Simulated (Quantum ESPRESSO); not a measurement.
# ZnO2 (P1) in Quantum ESPRESSO: reference runs

How does ZnO2 come out in PBE? The cell is run as given.

Everything below comes from runs of Quantum ESPRESSO 7.5. Logs are shortened: lines on timing, memory, paths and dates and some standing lists are left out, and cuts for length are marked.

## Step 1: The crystal as given

The typed cell holds 3 atoms: a = 3.135 Å, b = 3.135 Å, c = 4.049 Å, α = 90.00°, β = 90.00°, γ = 120.00°.

The cell comes from a database or a generator and needn't be the stable form of this composition.

## Step 2: Single point, PBE

pw.in reads:

```
&CONTROL
  calculation = 'scf'
  prefix = 'pwscf'
  outdir = './tmp'
  pseudo_dir = './pseudo'
  tprnfor = .true.
  tstress = .true.
  disk_io = 'low'
/
&SYSTEM
  ibrav = 0
  nat = 3
  ntyp = 2
  ecutwfc = 55
  ecutrho = 440
  nbnd = 24
  occupations = 'smearing'
  smearing = 'fd'
  degauss = 0.00367493
/
&ELECTRONS
  conv_thr = 6d-10
  electron_maxstep = 120
  mixing_beta = 0.5
/
ATOMIC_SPECIES
Zn    65.3800 Zn_pbe_v1.uspp.F.UPF
O     15.9990 O.pbe-n-kjpaw_psl.0.1.UPF
CELL_PARAMETERS angstrom
   3.1347668700    0.0000000000    0.0000000000
  -1.5673834400    2.7147877500    0.0000000000
   0.0000000000    0.0000000000    4.0486270000
ATOMIC_POSITIONS crystal
Zn     0.9998178900    0.0152499200    0.0033782700
O      0.6670309000    0.3028334900    0.7612334500
O      0.3331512200    0.6819165900    0.2353882700
K_POINTS automatic
10 10 7 0 0 0
```

pp_density.in reads:

```
&INPUTPP
  prefix = 'pwscf'
  outdir = './tmp'
  filplot = 'density.dat'
  plot_num = 0
/
&PLOT
  nfile = 1
  filepp(1) = 'density.dat'
  iflag = 3
  output_format = 6
  fileout = 'density.cube'
/
```

pp_potential.in reads:

```
&INPUTPP
  prefix = 'pwscf'
  outdir = './tmp'
  filplot = 'potential.dat'
  plot_num = 11
/
&PLOT
  nfile = 1
  filepp(1) = 'potential.dat'
  iflag = 3
  output_format = 6
  fileout = 'potential.cube'
/
```

Potentials or basis: SSSP 1.3 efficiency PBE.

Launch:

```bash
$ OMP_NUM_THREADS=1 pw.x -in pw.in > pw.out
$ OMP_NUM_THREADS=1 pp.x -in pp_density.in > pp_density.out
$ OMP_NUM_THREADS=1 pp.x -in pp_potential.in > pp_potential.out
```

pw.out:

```text
This program is part of the open-source Quantum ESPRESSO suite
     for quantum simulation of materials; please cite
         "P. Giannozzi et al., J. Phys.:Condens. Matter 21 395502 (2009);
         "P. Giannozzi et al., J. Phys.:Condens. Matter 29 465901 (2017);
         "P. Giannozzi et al., J. Chem. Phys. 152 154105 (2020);
     in publications or presentations arising from this work. More details at

     file O.pbe-n-kjpaw_psl.0.1.UPF: wavefunction(s)  2P renormalized

     G-vector sticks info
     --------------------
     sticks:   dense  smooth     PW     G-vecs:    dense   smooth      PW
     Sum        1069     517    163                36291    12769    2173

     Using Slab Decomposition

     bravais-lattice index     =            0
     lattice parameter (alat)  =       5.9239  a.u.
     unit-cell volume          =     232.5121 (a.u.)^3
     number of atoms/cell      =            3
     number of atomic types    =            2
     number of electrons       =        32.00
     number of Kohn-Sham states=           24
     kinetic-energy cutoff     =      55.0000  Ry
     charge density cutoff     =     440.0000  Ry
     scf convergence threshold =      6.0E-10
     mixing beta               =       0.5000
     number of iterations used =            8  plain     mixing
     Exchange-correlation= SLA  PW   PBX  PBC
                           (   1   4   3   4   0   0   0)

     celldm(1)=   5.923851  celldm(2)=   0.000000  celldm(3)=   0.000000
     celldm(4)=   0.000000  celldm(5)=   0.000000  celldm(6)=   0.000000

     crystal axes: (cart. coord. in units of alat)
               a(1) = (   1.000000   0.000000   0.000000 )
               a(2) = (  -0.500000   0.866025   0.000000 )
               a(3) = (   0.000000   0.000000   1.291524 )

     reciprocal axes: (cart. coord. in units 2 pi/alat)
               b(1) = (  1.000000  0.577350 -0.000000 )
               b(2) = (  0.000000  1.154701  0.000000 )
               b(3) = (  0.000000 -0.000000  0.774279 )

     PseudoPot. # 1 for Zn read from file:
     Zn_pbe_v1.uspp.F.UPF
     Pseudo is Ultrasoft, Zval = 20.0
     Generated by new atomic code, or converted to UPF format
     Using radial grid of  943 points,  6 beta functions with:
                l(1) =   0
                l(2) =   0
                l(3) =   1
                l(4) =   1
                l(5) =   2
                l(6) =   2
     Q(r) pseudized with  8 coefficients,  rinner =    1.100   1.100   1.100
                                                       1.100   1.100

     PseudoPot. # 2 for O  read from file:
     O.pbe-n-kjpaw_psl.0.1.UPF
     Pseudo is Projector augmented-wave + core cor, Zval =  6.0
     Generated using "atomic" code by A. Dal Corso  v.5.0.99 svn rev. 10869
     Shape of augmentation charge: BESSEL
     Using radial grid of 1095 points,  4 beta functions with:
                l(1) =   0
                l(2) =   0
                l(3) =   1
                l(4) =   1
     Q(r) pseudized with 0 coefficients

     atomic species   valence    mass     pseudopotential
     Zn               20.00    65.38000     Zn( 1.00)
     O                 6.00    15.99900     O ( 1.00)

     No symmetry found

   Cartesian axes

     site n.     atom                  positions (alat units)
         1        Zn     tau(   1) = (   0.9921929   0.0132068   0.0043631  )
         2        O      tau(   2) = (   0.5156142   0.2622615   0.9831514  )
         3        O      tau(   3) = (  -0.0078071   0.5905571   0.3040096  )

     number of k points=   352  Fermi-Dirac smearing, width (Ry)=  0.0037

     Number of k-points >= 100: set verbosity='high' to print them.

     Dense  grid:    36291 G-vectors     FFT dimensions: (  40,  40,  54)

     Smooth grid:    12769 G-vectors     FFT dimensions: (  27,  27,  40)

     Check: negative core charge=   -0.000001

     Initial potential from superposition of free atoms

     starting charge      31.9999, renormalised to      32.0000
     Starting wfcs are   21 randomized atomic wfcs +    3 random wfcs

     Self-consistent Calculation

     iteration #  1     ecut=    55.00 Ry     beta= 0.50
     Davidson diagonalization with overlap
     ethr =  1.00E-02,  avg # of iterations =  4.4

     total energy              =    -543.85433233 Ry
     estimated scf accuracy    <       1.35027624 Ry

     iteration #  2     ecut=    55.00 Ry     beta= 0.50
     Davidson diagonalization with overlap
     ethr =  4.22E-03,  avg # of iterations =  2.0

     total energy              =    -544.48344171 Ry
     estimated scf accuracy    <       2.01438916 Ry

     iteration #  3     ecut=    55.00 Ry     beta= 0.50
     Davidson diagonalization with overlap
     ethr =  4.22E-03,  avg # of iterations =  2.0

     total energy              =    -544.60104823 Ry
     estimated scf accuracy    <       0.19773959 Ry

     iteration #  4     ecut=    55.00 Ry     beta= 0.50
     Davidson diagonalization with overlap
     ethr =  6.18E-04,  avg # of iterations =  2.0

     total energy              =    -544.61906145 Ry
     estimated scf accuracy    <       0.08680097 Ry

     iteration #  5     ecut=    55.00 Ry     beta= 0.50
     Davidson diagonalization with overlap
     ethr =  2.71E-04,  avg # of iterations =  1.1

     total energy              =    -544.62610315 Ry
     estimated scf accuracy    <       0.02637146 Ry

     iteration #  6     ecut=    55.00 Ry     beta= 0.50
     Davidson diagonalization with overlap
     ethr =  8.24E-05,  avg # of iterations =  1.4

     total energy              =    -544.63000930 Ry
     estimated scf accuracy    <       0.00032344 Ry

     iteration #  7     ecut=    55.00 Ry     beta= 0.50
     Davidson diagonalization with overlap
     ethr =  1.01E-06,  avg # of iterations =  3.0

     total energy              =    -544.63003595 Ry
     estimated scf accuracy    <       0.00008045 Ry

     iteration #  8     ecut=    55.00 Ry     beta= 0.50
     Davidson diagonalization with overlap
     ethr =  2.51E-07,  avg # of iterations =  1.0

     total energy              =    -544.63002447 Ry
     estimated scf accuracy    <       0.00003950 Ry

     iteration #  9     ecut=    55.00 Ry     beta= 0.50
     Davidson diagonalization with overlap
     ethr =  1.23E-07,  avg # of iterations =  1.9

     total energy              =    -544.63003132 Ry
     estimated scf accuracy    <       0.00000082 Ry

     iteration # 10     ecut=    55.00 Ry     beta= 0.50
     Davidson diagonalization with overlap
     ethr =  2.57E-09,  avg # of iterations =  2.0

     total energy              =    -544.63003140 Ry
     estimated scf accuracy    <       0.00000008 Ry

     iteration # 11     ecut=    55.00 Ry     beta= 0.50
     Davidson diagonalization with overlap
     ethr =  2.61E-10,  avg # of iterations =  1.0

     total energy              =    -544.63003141 Ry
     estimated scf accuracy    <          6.2E-09 Ry

     iteration # 12     ecut=    55.00 Ry     beta= 0.50
     Davidson diagonalization with overlap
     ethr =  1.95E-11,  avg # of iterations =  2.0

     End of self-consistent calculation

     Number of k-points >= 100: set verbosity='high' to print the bands.

     the Fermi energy is     5.9374 ev

!    total energy              =    -544.63003141 Ry
     estimated scf accuracy    <          9.4E-11 Ry
     smearing contrib. (-TS)   =      -0.00291784 Ry
     internal energy E=F+TS    =    -544.62711356 Ry

     The total energy is F=E-TS. E is the sum of the following terms:
     one-electron contribution =    -453.55676214 Ry
     hartree contribution      =     238.83199705 Ry
     xc contribution           =     -56.69288690 Ry
     ewald contribution        =    -254.12987635 Ry
     one-center paw contrib.   =     -19.07958523 Ry

     convergence has been achieved in  12 iterations

     Forces acting on atoms (cartesian axes, Ry/au):

     atom    1 type  1   force =     0.01715301   -0.01980599   -0.00012443
     atom    2 type  2   force =    -0.00896366    0.00945269   -0.00102607
     atom    3 type  2   force =    -0.00818935    0.01035330    0.00115050

     Total force =     0.032138     Total SCF correction =     0.000008

     Computing stress (Cartesian axis) and pressure

          total   stress  (Ry/bohr**3)                   (kbar)     P=      -48.10
  -0.00037819   0.00002023   0.00005192          -55.63        2.98        7.64
   0.00002023  -0.00023199  -0.00002549            2.98      -34.13       -3.75
   0.00005192  -0.00002549  -0.00037077            7.64       -3.75      -54.54

=------------------------------------------------------------------------------=
   JOB DONE.
=------------------------------------------------------------------------------=
```

It took 3.7 min on 1 thread of Intel Xeon Platinum 8259CL at 2.50GHz (Skylake/Cascade Lake), shared host; peak memory 0.37 GiB.

What came out:

```yaml
Free_energy: -7410.0691 eV
Pressure: -4.8 GPa
Largest_force: 0.674 eV/Å
Band_gap_on_the_k_mesh: none (metal or under the smearing width)
```

Forces in eV/Å, atoms in the order of the input:
```
Zn   0.441 -0.509 -0.003
O   -0.230  0.243 -0.026
O   -0.211  0.266  0.030
```

Levels at points of the mesh, in eV from the Fermi level:
| k point | band 14 | band 15 | band 16 | band 17 | band 18 | band 19 |
| --- | --- | --- | --- | --- | --- | --- |
| (0.00, 0.00, 0.00) | -0.61 | -0.29 | -0.02 | 0.25 | 4.75 | 9.14 |
| (0.00, -0.50, 0.00) | -2.64 | -1.66 | -0.45 | 0.38 | 8.36 | 10.61 |
| (0.50, -0.50, 0.00) | -2.56 | -1.97 | 0.00 | 0.30 | 8.75 | 10.71 |
| (-0.50, 0.00, 0.00) | -2.57 | -1.83 | -0.22 | 0.31 | 8.58 | 10.59 |
